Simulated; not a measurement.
# Si2Bi2S: from a guess to a relaxed structure, part 3 of 4

Where does this trial cell of Si2Bi2S go when cell and atoms are let free, and does the end survive a random kick?

DFT PBE, scalar-relativistic, plane waves, PAW. The steps go on from the part before.

## 7. Random kick, then relaxation

Atoms are moved at random (σ = 0.15 Å a coordinate) and the cell is strained at random (σ = 1.5 % a component).

File input.yaml:

```yaml
crystal:
  lattice:
    - [3.7190060058, -0.0272334486, 0.0782451754]
    - [-1.8830878612, 3.2693906981, -0.0422125375]
    - [0.3994230896, -0.0182136248, 19.2136510911]
  atoms:
    - { symbol: Si, position: [0.7111556821, 0.4002618107, 0.2225852547] }
    - { symbol: Si, position: [0.6447470229, 0.3180054031, 0.7333010901] }
    - { symbol: Si, position: [0.3768653775, 0.6623067848, 0.2686094012] }
    - { symbol: Si, position: [0.359416803, 0.7009215787, 0.7736322205] }
    - { symbol: Bi, position: [0.6050048278, 0.2356629653, 0.3951160894] }
    - { symbol: Bi, position: [0.7666323553, 0.4214537552, 0.8962451677] }
    - { symbol: Bi, position: [0.265560395, 0.5865389581, 0.1115118661] }
    - { symbol: Bi, position: [0.2627413047, 0.6325159402, 0.6031314819] }
    - { symbol: S, position: [-0.0158858991, -0.0151702331, 0.4956921808] }
    - { symbol: S, position: [0.0237621309, 0.057503037, 1.0001752476] }
basis:
  ecutwfc: 420
kpoints:
  mp_grid: { grid: [6, 6, 1] }
hamiltonian:
  xc: pbe
scf:
  occupations: { method: gaussian, width: 0.2 }
  lower_state_search: "off"
output:
  forces: true
  stress: true
  eigenvalues: true
relax:
  adjacent_minimum: "off"
  f_tol: 0.025
  max_steps: 60
  cell: { stress_tol: 0.25 }
```

Run with:

```
$ dft run input.yaml --threads 1 --pin off --max-ram 2560MiB --backend cpu --events-out ev --progress --plain --runs-dir out
```

The log of the run:

```text
Warning: RAYON_NUM_THREADS=1 ignored (pool sized by the plan → 1); use --threads N
Engine: dft, x86_64-unknown-linux-gnu
Pseudopotentials: kind: paw
Pseudopotential: Si, paw, valence charge 4, recommended cutoff 420 eV (normal), Si.paw
Pseudopotential: Bi, paw, valence charge 15, recommended cutoff 420 eV (normal), Bi.paw
Pseudopotential: S, paw, valence charge 6, recommended cutoff 420 eV (normal), S.paw
Functional definition: PBE
  parameter kappa = 0.804
  parameter beta = 0.06672455060314922
  exchange = pbe_x(kappa = kappa, mu = beta*pi^2/3)
  correlation = pbe_c(beta = beta)
Crystal: 10 atoms, lattice volume = 232.529 Å³
Basis set: ecut = 420 eV, 4559 PW (Γ), exchange–correlation on 50×54×270 points (8 copies of the dense FFT grid, shifted against one another)
Bands: 54, of which v1, the nominal top of the filled ones, is band 44 counted from 1 (43 counted from 0)
Symmetry: 1 space group operations
Space group: P1 (ITA 1), of the structure as read, at distance tolerance 6.1e-5 Å
k-points: 20 of 36 (time reversal used)
Non-local potential: Si, projectors of the file, l = 0: 2, l = 1: 2, l = 2: 2
Non-local potential: Bi, projectors of the file, l = 0: 2, l = 1: 2, l = 2: 2, l = 3: 2
Non-local potential: S, projectors of the file, l = 0: 2, l = 1: 2, l = 2: 2
PAW form: soft (Blöchl's): semilocal exchange-correlation on the pseudo side does not see the compensation charge
PAW one-centre angular grid: Si, 110 points (default); XC on 64 Gauss nodes
PAW one-centre angular grid: Bi, 590 points (default); XC on 64 Gauss nodes
PAW one-centre angular grid: S, 110 points (default); XC on 64 Gauss nodes
Initial density: superposition of atomic densities (neutral atoms: chi_scale 0, normalization atom), corrected by the library's trained network
Initial wavefunctions: pseudopotential atomic-orbital guess
Functional: x = pbe(κ = 0.804, μ = 0.2195149727645171), c = pbe(β = 0.06672455060314922)
SCF iter   1: F=—  HF=-53930.783295 eV  |F-HF|=—  |Δ(HF+E_count)|=         —  Δρ=2.74e-3  dr2=5.42e-2  ethr=1.77e-3  ⟨swp⟩=6.5  Hψ=4313  notcnv=0
preconditioner: auto → Kerker (q_TF=auto, 2.320 Å⁻¹)  [metal: Δε(μ)=0.092 eV  Ē_g=7.793 eV  σ=0.200 eV  W_gap=0.24  n_scr=60 (ndim 8)  ℏωp=16.9 eV  f_vac=0.000  D(μ)=4.29/eV (n_scr^D=10)]
SCF iter   2: F=—  HF=-53930.775450 eV  |F-HF|=—  |Δ(HF+E_count)|=   7.84e-3  Δρ=1.57e-3  dr2=1.63e-2  ethr=6.16e-5  ⟨swp⟩=1.1  Hψ=1261  notcnv=0
SCF iter   3: F=—  HF=-53930.773796 eV  |F-HF|=—  |Δ(HF+E_count)|=   1.65e-3  Δρ=4.56e-4  dr2=1.75e-3  ethr=1.85e-5  ⟨swp⟩=2.5  Hψ=1932  notcnv=0
SCF iter   4: F=—  HF=-53930.773587 eV  |F-HF|=—  |Δ(HF+E_count)|=   2.09e-4  Δρ=1.87e-4  dr2=2.99e-4  ethr=1.99e-6  ⟨swp⟩=1.1  Hψ=1046  notcnv=0
SCF iter   5: F=—  HF=-53930.773570 eV  |F-HF|=—  |Δ(HF+E_count)|=   1.68e-5  Δρ=5.69e-5  dr2=3.03e-5  ethr=3.40e-7  ⟨swp⟩=2.3  Hψ=1252  notcnv=0
SCF iter   6: F=—  HF=-53930.773727 eV  |F-HF|=—  |Δ(HF+E_count)|=   1.57e-4  Δρ=1.52e-5  dr2=2.58e-6  ethr=3.44e-8  ⟨swp⟩=2.0  Hψ=1191  notcnv=0
SCF iter   7: F=—  HF=-53930.773727 eV  |F-HF|=—  |Δ(HF+E_count)|=   1.02e-7  Δρ=7.67e-6  dr2=4.17e-7  ethr=2.93e-9  ⟨swp⟩=2.0  Hψ=1425  notcnv=0
SCF iter   8: F=-53930.773727 eV  HF=-53930.773727 eV  |F-HF|=4.52e-8  |Δ(HF+E_count)|=   2.02e-9  Δρ=2.72e-6  dr2=6.59e-8  ethr=1.14e-10  ⟨swp⟩=10.2  Hψ=5008  notcnv=0
SCF 1 converged in 8 iterations: F = -53930.773727 eV  dr2 = 6.59e-8
relax step   1: F+E_penalty+E_count = -53930.77372689 eV  Δ(F+E_penalty+E_count) = +0.000e0 eV  max|allowed force component| = 2.718e0 eV/Å  Δτ_max = 0.0000 Å  P = +4.372 GPa  Ω = 232.529 Å³  (8 SCF iters, dr2 threshold 1.00e-7 eV, accepted)
Crystal: 10 atoms, lattice volume = 240.394 Å³
Basis set: ecut = 420 eV, 4709 PW (Γ), exchange–correlation on 50×54×270 points (8 copies of the dense FFT grid, shifted against one another)
Initial density: handed on by an earlier stage of this run
Initial wavefunctions: those handed on with the density
iter 1 solved again at ethr=2.21e-3 eV; its pass at ethr=3.10e-3 eV (dr2=1.95e0 eV) is discarded
SCF iter   1: F=—  HF=-53931.847022 eV  |F-HF|=—  |Δ(HF+E_count)|=         —  Δρ=7.20e-3  dr2=1.92e0  ethr=2.21e-3  ⟨swp⟩=1.0  Hψ=5473  notcnv=0
preconditioner: auto → Kerker (q_TF=auto, 2.308 Å⁻¹)  [metal: Δε(μ)=0.087 eV  Ē_g=7.682 eV  σ=0.200 eV  W_gap=0.24  n_scr=60 (ndim 8)  ℏωp=16.6 eV  f_vac=0.000  D(μ)=3.80/eV (n_scr^D=10)]
SCF iter   2: F=—  HF=-53931.787617 eV  |F-HF|=—  |Δ(HF+E_count)|=   5.94e-2  Δρ=4.15e-3  dr2=7.02e-1  ethr=2.18e-3  ⟨swp⟩=1.0  Hψ=1080  notcnv=0
SCF iter   3: F=—  HF=-53931.753982 eV  |F-HF|=—  |Δ(HF+E_count)|=   3.36e-2  Δρ=8.06e-4  dr2=3.72e-2  ethr=7.98e-4  ⟨swp⟩=1.0  Hψ=1089  notcnv=0
SCF iter   4: F=—  HF=-53931.753145 eV  |F-HF|=—  |Δ(HF+E_count)|=   8.38e-4  Δρ=4.84e-4  dr2=3.80e-3  ethr=4.23e-5  ⟨swp⟩=1.1  Hψ=1166  notcnv=0
SCF iter   5: F=—  HF=-53931.752994 eV  |F-HF|=—  |Δ(HF+E_count)|=   1.51e-4  Δρ=1.49e-4  dr2=4.40e-4  ethr=4.32e-6  ⟨swp⟩=1.6  Hψ=1087  notcnv=0
SCF iter   6: F=—  HF=-53931.753016 eV  |F-HF|=—  |Δ(HF+E_count)|=   2.15e-5  Δρ=5.61e-5  dr2=4.69e-5  ethr=5.00e-7  ⟨swp⟩=1.9  Hψ=1244  notcnv=0
SCF iter   7: F=—  HF=-53931.753017 eV  |F-HF|=—  |Δ(HF+E_count)|=   1.15e-6  Δρ=1.77e-5  dr2=2.97e-6  ethr=5.33e-8  ⟨swp⟩=2.1  Hψ=1316  notcnv=0
SCF iter   8: F=-53931.753017 eV  HF=-53931.753017 eV  |F-HF|=7.80e-8  |Δ(HF+E_count)|=   5.94e-8  Δρ=5.37e-6  dr2=1.92e-7  ethr=1.14e-9  ⟨swp⟩=9.3  Hψ=5131  notcnv=0
SCF 2 converged in 8 iterations: F = -53931.753017 eV  dr2 = 1.92e-7
relax step   2: F+E_penalty+E_count = -53931.75301675 eV  Δ(F+E_penalty+E_count) = -9.793e-1 eV  max|allowed force component| = 8.345e-1 eV/Å  Δτ_max = 0.1991 Å  P = +0.401 GPa  Ω = 240.394 Å³  energy of the carried Pulay correction = -1.421e-3 eV  (8 SCF iters, dr2 threshold 1.00e-6 eV, accepted)
Crystal: 10 atoms, lattice volume = 237.477 Å³
Basis set: ecut = 420 eV, 4637 PW (Γ), exchange–correlation on 50×54×270 points (8 copies of the dense FFT grid, shifted against one another)
iter 1 solved again at ethr=7.62e-5 eV; its pass at ethr=3.10e-3 eV (dr2=6.71e-2 eV) is discarded
SCF iter   1: F=—  HF=-53931.958401 eV  |F-HF|=—  |Δ(HF+E_count)|=         —  Δρ=4.39e-3  dr2=7.04e-2  ethr=7.62e-5  ⟨swp⟩=2.1  Hψ=5613  notcnv=0
preconditioner: auto → Kerker (q_TF=auto, 2.312 Å⁻¹)  [metal: Δε(μ)=0.139 eV  Ē_g=7.719 eV  σ=0.200 eV  W_gap=0.35  n_scr=58 (ndim 8)  ℏωp=16.7 eV  f_vac=0.000  D(μ)=2.51/eV (n_scr^D=8)]
SCF iter   2: F=—  HF=-53931.954096 eV  |F-HF|=—  |Δ(HF+E_count)|=   4.31e-3  Δρ=2.69e-3  dr2=3.03e-2  ethr=7.62e-5  ⟨swp⟩=1.0  Hψ=1080  notcnv=0
SCF iter   3: F=—  HF=-53931.951724 eV  |F-HF|=—  |Δ(HF+E_count)|=   2.37e-3  Δρ=3.33e-4  dr2=1.42e-3  ethr=3.44e-5  ⟨swp⟩=2.4  Hψ=1433  notcnv=0
SCF iter   4: F=—  HF=-53931.951749 eV  |F-HF|=—  |Δ(HF+E_count)|=   2.52e-5  Δρ=1.31e-4  dr2=2.51e-4  ethr=1.61e-6  ⟨swp⟩=1.2  Hψ=1114  notcnv=0
SCF iter   5: F=—  HF=-53931.951809 eV  |F-HF|=—  |Δ(HF+E_count)|=   6.07e-5  Δρ=4.62e-5  dr2=4.19e-5  ethr=2.85e-7  ⟨swp⟩=1.4  Hψ=1201  notcnv=0
SCF iter   6: F=—  HF=-53931.951808 eV  |F-HF|=—  |Δ(HF+E_count)|=   1.38e-6  Δρ=1.88e-5  dr2=3.65e-6  ethr=4.76e-8  ⟨swp⟩=1.4  Hψ=1089  notcnv=0
SCF iter   7: F=-53931.951808 eV  HF=-53931.951808 eV  |F-HF|=5.13e-7  |Δ(HF+E_count)|=   6.20e-8  Δρ=7.07e-6  dr2=6.54e-7  ethr=1.14e-9  ⟨swp⟩=7.3  Hψ=5103  notcnv=0
SCF 3 converged in 7 iterations: F = -53931.951808 eV  dr2 = 6.54e-7
relax step   3: F+E_penalty+E_count = -53931.95180758 eV  Δ(F+E_penalty+E_count) = -1.988e-1 eV  max|allowed force component| = 2.729e-1 eV/Å  Δτ_max = 0.2000 Å  P = +0.182 GPa  Ω = 237.477 Å³  energy of the carried Pulay correction = -8.995e-4 eV  (7 SCF iters, dr2 threshold 1.00e-6 eV, accepted)
[... 12 lines left out ...]
relax step   4: F+E_penalty+E_count = -53931.97910864 eV  Δ(F+E_penalty+E_count) = -2.730e-2 eV  max|allowed force component| = 9.182e-2 eV/Å  Δτ_max = 0.1133 Å  P = +0.232 GPa  Ω = 235.847 Å³  energy of the carried Pulay correction = -6.053e-4 eV  (7 SCF iters, dr2 threshold 1.00e-6 eV, accepted)
[... 11 lines left out ...]
relax step   5: F+E_penalty+E_count = -53931.98469656 eV  Δ(F+E_penalty+E_count) = -5.588e-3 eV  max|allowed force component| = 3.149e-2 eV/Å  Δτ_max = 0.0519 Å  P = -0.000 GPa  Ω = 236.897 Å³  energy of the carried Pulay correction = -7.950e-4 eV  (6 SCF iters, dr2 threshold 7.37e-7 eV, accepted)
[... 11 lines left out ...]
relax step   6: F+E_penalty+E_count = -53931.98581867 eV  Δ(F+E_penalty+E_count) = -1.122e-3 eV  max|allowed force component| = 2.323e-2 eV/Å  Δτ_max = 0.0482 Å  P = +0.031 GPa  Ω = 237.034 Å³  energy of the carried Pulay correction = -8.198e-4 eV  (6 SCF iters, dr2 threshold 6.20e-8 eV, accepted)
Basis set: ecut = 420 eV, 4635 PW (Γ), exchange–correlation on 54×54×256 points (8 copies of the dense FFT grid, shifted against one another)
Initial wavefunctions: pseudopotential atomic-orbital guess (no wavefunctions were taken with the density)
iter 1 solved again at ethr=5.46e-7 eV; its pass at ethr=3.10e-3 eV (dr2=4.81e-4 eV) is discarded
SCF iter   1: F=—  HF=-53931.985685 eV  |F-HF|=—  |Δ(HF+E_count)|=         —  Δρ=2.13e-4  dr2=2.83e-6  ethr=5.46e-7  ⟨swp⟩=3.2  Hψ=6941  notcnv=0
preconditioner: auto → Kerker (q_TF=auto, 2.313 Å⁻¹)  [metal: Δε(μ)=0.182 eV  Ē_g=7.728 eV  σ=0.200 eV  W_gap=0.40  n_scr=54 (ndim 8)  ℏωp=16.7 eV  f_vac=0.000  D(μ)=2.13/eV (n_scr^D=6)]
SCF iter   2: F=—  HF=-53931.986551 eV  |F-HF|=—  |Δ(HF+E_count)|=   8.66e-4  Δρ=1.08e-4  dr2=7.23e-7  ethr=3.21e-9  ⟨swp⟩=2.0  Hψ=1938  notcnv=0
SCF iter   3: F=—  HF=-53931.986782 eV  |F-HF|=—  |Δ(HF+E_count)|=   2.31e-4  Δρ=4.88e-6  dr2=1.46e-8  ethr=8.21e-10  ⟨swp⟩=2.1  Hψ=1393  notcnv=0
SCF iter   4: F=—  HF=-53931.986783 eV  |F-HF|=—  |Δ(HF+E_count)|=   3.42e-7  Δρ=9.01e-7  dr2=2.58e-9  ethr=2.84e-12  ⟨swp⟩=6.8  Hψ=4719  notcnv=0
SCF iter   5: F=-53931.986783 eV  HF=-53931.986783 eV  |F-HF|=4.80e-10  |Δ(HF+E_count)|=   3.99e-9  Δρ=2.60e-7  dr2=6.77e-10  ethr=2.84e-12  ⟨swp⟩=4.0  Hψ=3408  notcnv=0
SCF 7 converged in 5 iterations: F = -53931.986783 eV  dr2 = 6.77e-10
relax step   7: F+E_penalty+E_count = -53931.98678279 eV  Δ(F+E_penalty+E_count) = -9.641e-4 eV  max|allowed force component| = 2.324e-2 eV/Å  Δτ_max = 0.0000 Å  P = +0.031 GPa  Ω = 237.034 Å³  stress off target by 5.10e-2 GPa  SCF on the basis re-selected at this cell (its energy is not comparable with the rows above)  (5 SCF iters)
basis re-selected at this cell: Δ(F+E_penalty+E_count) = -9.641e-4 eV, ΔP = +0.000 GPa vs the last step (what re-selecting the basis moved, of the pressure what is left beyond the Pulay correction that the steps carried, after the strain that the cell walked since its last selection, with what the two solves' SCF thresholds leave and, on support functions, any second-order correction that the steps lacked; it is no measure of the basis error at this ecutwfc). The dense FFT grid was sized anew with the basis: this SCF ran on 27×27×128 points, the steps before it on 25×27×135, so part of this shift can come from that change (see relax.cell in the input reference). This SCF's stress stands 5.10e-2 GPa from its target on what of the cell is left free (relax.cell.stress_tol is 2.50e-1 GPa) and its largest allowed force component is 2.32e-2 eV/Å (relax.f_tol is 2.50e-2 eV/Å): within both
SCF converged after 5 iterations
Free energy (F): -53931.986783 eV
Harris-Foulkes:  -53931.986783 eV  (|F-HF|=4.80e-10)
Internal energy: -53931.944254 eV  (E = F + TS)
E sigma→0 (E₀):  -53931.965519 eV
Entropy (-TS):   -0.042528 eV (-4.253 meV/atom)
Fermi energy:    9.805611 eV
--- Per-component energies (eV) ---
  E_band       = -360.279656
  E_kinetic    = 1574.548537
  E_local      = -6872.527217  (includes V_loc(G=0)·N_el)
  E_nonlocal   = 2405.109714
  E_hartree    = 2316.625573
  E_xc         = -1019.961790
  E_vxc        = -938.174042  (∫ρ·V_xc dr)
  E_paw        = -45901.984669  (= ΣΔE_a)
  E_vpaw       = -1162.485162  (= ΣTr[D̂ρ^β])
  E_aug_tail   = -0.001692  (compensation charges beyond the density's cutoff)
  E_ewald      = -6433.752711
  E_smearing   = -0.042528  (= −TS)
  E_closure    = -0.000000  (closes the sum)
  Σ components = -53931.986783   (vs F -53931.986783, Δ=0.00e0)
--- Forces (eV/Å), atoms counted from 1 ---
  atom   1  Si     0.00563504    -0.00506820    -0.00174795
  atom   2  Si    -0.00767457     0.00427634    -0.00165406
  atom   3  Si    -0.00833593     0.00892721     0.00036122
  atom   4  Si     0.00785943    -0.01183492    -0.00016400
  atom   5  Bi     0.01010454    -0.00738323     0.00838714
  atom   6  Bi    -0.00631160     0.00918458     0.00435362
  atom   7  Bi    -0.00806293     0.01035288    -0.00606775
  atom   8  Bi     0.00941906    -0.00867684    -0.00183116
  atom   9  S     -0.01294076     0.02323809    -0.00176060
  atom  10  S      0.01030793    -0.02301552     0.00012887
  max |Σ_I F_I| component: 5.34e-6 eV/Å
--- Stress (GPa, compression-positive) ---
        0.032407      -0.003747       0.012120
       -0.003747       0.019090       0.000242
        0.012120       0.000242       0.042883
  P = ⅓ Tr σ = 0.0315 GPa (0.315 kbar)
--- Band table (eV; the first three rows and the last of 20) ---
  k-point 0: bands = ["-13.6187", "-13.6177", "-13.6135", "-13.6071", "-13.5955", "-13.5944", "-13.5939", "-13.5928", "-13.5908", "-13.5897", "-13.5866", "-13.5830", "-13.5684", "-13.5663", "-13.5658", "-13.5647", "-13.5640", "-13.5623", "-13.5571", "-13.5524", "-4.8012", "-4.7538", "-3.2474", "-2.6893", "-2.3224", "-1.0330", "-0.5891", "0.5602", "4.0552", "5.4672", "6.3625", "7.7182", "7.7243", "7.7292", "7.7402", "8.4141", "8.9068", "8.9430", "8.9499", "8.9943", "9.1344", "10.7415", "10.7565", "11.2531", "11.5560", "11.5999", "12.0018", "12.0186", "12.2895", "12.3012", "12.3940", "12.4625", "12.6630", "12.6846"]
  k-point 1: bands = ["-13.6122", "-13.6110", "-13.6076", "-13.6002", "-13.5964", "-13.5945", "-13.5916", "-13.5854", "-13.5833", "-13.5826", "-13.5806", "-13.5768", "-13.5705", "-13.5704", "-13.5680", "-13.5679", "-13.5645", "-13.5610", "-13.5610", "-13.5511", "-4.5202", "-4.4782", "-2.9233", "-2.3881", "-2.0555", "-0.9271", "-0.2869", "0.6162", "4.3598", "5.0118", "6.2263", "6.3519", "6.6618", "6.7166", "7.3738", "7.3820", "7.6071", "8.0995", "8.3377", "8.4043", "9.0097", "9.3911", "10.3668", "10.5322", "11.1098", "11.2518", "11.2748", "11.4732", "11.7301", "12.1799", "12.2395", "12.6200", "12.7975", "13.0580"]
  k-point 2: bands = ["-13.6181", "-13.6152", "-13.6122", "-13.6023", "-13.5966", "-13.5956", "-13.5895", "-13.5869", "-13.5824", "-13.5820", "-13.5794", "-13.5752", "-13.5678", "-13.5653", "-13.5643", "-13.5551", "-13.5431", "-13.5402", "-13.5386", "-13.5302", "-3.7902", "-3.7664", "-2.0539", "-1.6878", "-1.4019", "-0.8779", "0.5260", "0.7175", "3.6173", "3.6250", "4.5775", "5.0539", "5.3116", "5.4978", "6.4586", "6.8470", "6.8976", "7.2141", "7.5315", "7.5498", "7.6893", "7.7784", "9.2474", "9.5628", "10.2247", "10.2485", "10.8064", "10.8964", "11.0950", "11.2014", "11.4195", "12.2857", "12.4233", "12.5570"]
  k-point 19: bands = ["-13.6222", "-13.6194", "-13.6131", "-13.6071", "-13.6066", "-13.6038", "-13.5973", "-13.5941", "-13.5813", "-13.5807", "-13.5778", "-13.5730", "-13.5608", "-13.5583", "-13.5568", "-13.5473", "-13.5274", "-13.5247", "-13.5236", "-13.5154", "-3.2362", "-3.2252", "-1.5090", "-1.3365", "-1.1016", "-0.8159", "1.0574", "1.3199", "2.1461", "2.2585", "3.9132", "4.5042", "4.8564", "5.6017", "5.9142", "6.0454", "6.5771", "6.7033", "7.2411", "7.4450", "7.6070", "7.8876", "8.0008", "9.4558", "9.8061", "9.9787", "10.2671", "10.6534", "10.7461", "11.2773", "11.3434", "11.5637", "11.9417", "12.5598"]
--- Relaxed structure (6 steps of the walk, 6 accepted, 1 SCFs on fresh bases) ---
  F+E_penalty+E_count = -53931.98678279 eV   max|allowed force component| = 2.324e-2 eV/Å   (the final SCF, on the basis selected at the relaxed cell)
  cell:  # Å, volume = 237.0344 Å³
    - [3.7996636454685997, 0.008652657450016718, -0.001352370813378287]
    - [-1.8922847418563074, 3.2823110730647613, 0.0006708005228930683]
    - [0.0017162817317933343, 0.0005344128633608964, 18.980895623892657]
  atoms:
    - { symbol: Si, position: [0.6925110235971489, 0.34746026375788497, 0.2223694193278142] }
    - { symbol: Si, position: [0.690550530051309, 0.3486569429680066, 0.722561925423168] }
    - { symbol: Si, position: [0.35719163062850234, 0.6797225311390471, 0.27750909032298127] }
    - { symbol: Si, position: [0.35677245709718325, 0.6824101066531632, 0.7776614327625635] }
    - { symbol: Bi, position: [0.6260585620913953, 0.3099198013735474, 0.3945614766530845] }
    - { symbol: Bi, position: [0.642302382352745, 0.31866607636642036, 0.8946316941838411] }
    - { symbol: Bi, position: [0.3074535836059588, 0.6520449626529766, 0.10526678321344417] }
    - { symbol: Bi, position: [0.29720687421399594, 0.6437497923489003, 0.6051761236444829] }
    - { symbol: S, position: [0.008691904143729702, -0.001498185561574394, 0.5003347280281154] }
    - { symbol: S, position: [0.021261052318032072, 0.018867708301628684, 0.9999273264405051] }
```

It took 4.8 min on 1 thread of Intel Xeon at 2.50GHz (Skylake/Cascade Lake), shared host; peak memory 0.56 GiB.

Relaxation path:

```csv
step,E - E(step 1) (eV/cell),largest force component (eV/Å),pressure (GPa),volume (Å³)
1,0.0000,2.7182,4.37,232.53
2,-0.9793,0.8345,0.40,240.39
3,-1.1781,0.2729,0.18,237.48
4,-1.2054,0.0918,0.23,235.85
5,-1.2110,0.0315,0.00,236.90
6,-1.2121,0.0232,0.03,237.03
7,-1.2131,0.0232,0.03,237.03
```

Step 1 is the start. Step 7 repeats the geometry before it on a plane-wave basis chosen anew for that cell, so its energy need not be comparable with the rows above.

|  | before | after | change |
| --- | --- | --- | --- |
| a (Å) | 3.720 | 3.800 | +2.1 % |
| b (Å) | 3.773 | 3.789 | +0.4 % |
| c (Å) | 19.218 | 18.981 | -1.2 % |
| α (°) | 91.28 | 89.99 | -1.4 % |
| β (°) | 87.60 | 90.02 | +2.8 % |
| γ (°) | 120.37 | 119.83 | -0.4 % |
| volume (Å³/atom) | 23.25 | 23.70 | +1.9 % |
| shortest distance (Å) | 2.102 | 2.427 | +15.4 % |
| space group (0.01 Å) | P1 | P1 | same |

Against the unmoved cell on the same mesh the energy changed by -3.1 meV/atom and the volume by +0.3 %. At a tolerance of 0.1 Å, which suits this loose relaxation, its space group is Cc. The end is relaxed again on a finer mesh, to see whether the gain is real. In a metal a coarse mesh leaves noise of tens of meV/atom between unlike cells.

## 8. The kicked end on a coarse mesh

The end of the kicked run is made exact in the group found at a tolerance of 0.05 Å and reduced to its primitive cell.

File input.yaml:

```yaml
crystal:
  lattice:
    - [3.7887079558, 0.0, 0.0]
    - [1.8902606952, 3.2961242423, 0.0]
    - [0.0029663966, 0.0041066501, 18.980895033]
  atoms:
    - { symbol: Si, position: [0.3474602638, 0.3074889764, 0.2223694193] }
    - { symbol: Si, position: [0.348656943, 0.3094494699, 0.7225619254] }
    - { symbol: Si, position: [0.6797225311, 0.6428083694, 0.2775090903] }
    - { symbol: Si, position: [0.6824101067, 0.6432275429, 0.7776614328] }
    - { symbol: Bi, position: [0.3099198014, 0.3739414379, 0.3945614767] }
    - { symbol: Bi, position: [0.3186660764, 0.3576976176, 0.8946316942] }
    - { symbol: Bi, position: [0.6520449627, 0.6925464164, 0.1052667832] }
    - { symbol: Bi, position: [0.6437497923, 0.7027931258, 0.6051761236] }
    - { symbol: S, position: [0.9985018144, 0.9913080959, 0.500334728] }
    - { symbol: S, position: [0.0188677083, 0.9787389477, 0.9999273264] }
basis:
  ecutwfc: 420
kpoints:
  mp_grid: { grid: [6, 6, 1] }
hamiltonian:
  xc: pbe
scf:
  occupations: { method: gaussian, width: 0.1 }
  lower_state_search: "off"
output:
  forces: true
  stress: true
  eigenvalues: true
```

Run with:

```
$ dft run input.yaml --threads 1 --pin off --max-ram 2560MiB --backend cpu --events-out ev --progress --plain --runs-dir out
```

The log of the run, cut to the lines that bear on the results:

```text
Warning: RAYON_NUM_THREADS=1 ignored (pool sized by the plan → 1); use --threads N
[...]
[... 5 set-up lines as earlier in the session ...]
[...]
Crystal: 10 atoms, lattice volume = 237.034 Å³
[...]
  atom   5  Bi    -0.01202190     0.00189298    -0.00082457
  atom   6  Bi     0.01107533     0.00760072    -0.00478556
  atom   7  Bi     0.01276061     0.00950730     0.00169781
  atom   8  Bi    -0.01319289     0.00451139     0.00729964
[...]
--- Stress (GPa, compression-positive) ---
        0.034078       0.004425      -0.003896
        0.004425       0.027137       0.003616
       -0.003896       0.003616       0.014399
  P = ⅓ Tr σ = 0.0252 GPa (0.252 kbar)
--- Band table (eV; the first three rows and the last of 20) ---
[...]
```

Run time: 28 s. Hardware: 1 thread of Intel Xeon at 2.50GHz (Skylake/Cascade Lake), shared host; peak memory 0.54 GiB.

The probe gives pressure 0.0 GPa, largest force 0.03 eV/Å, gap on this mesh none (metal). The coarse relaxation is skipped.

[end of part 3 of 4]
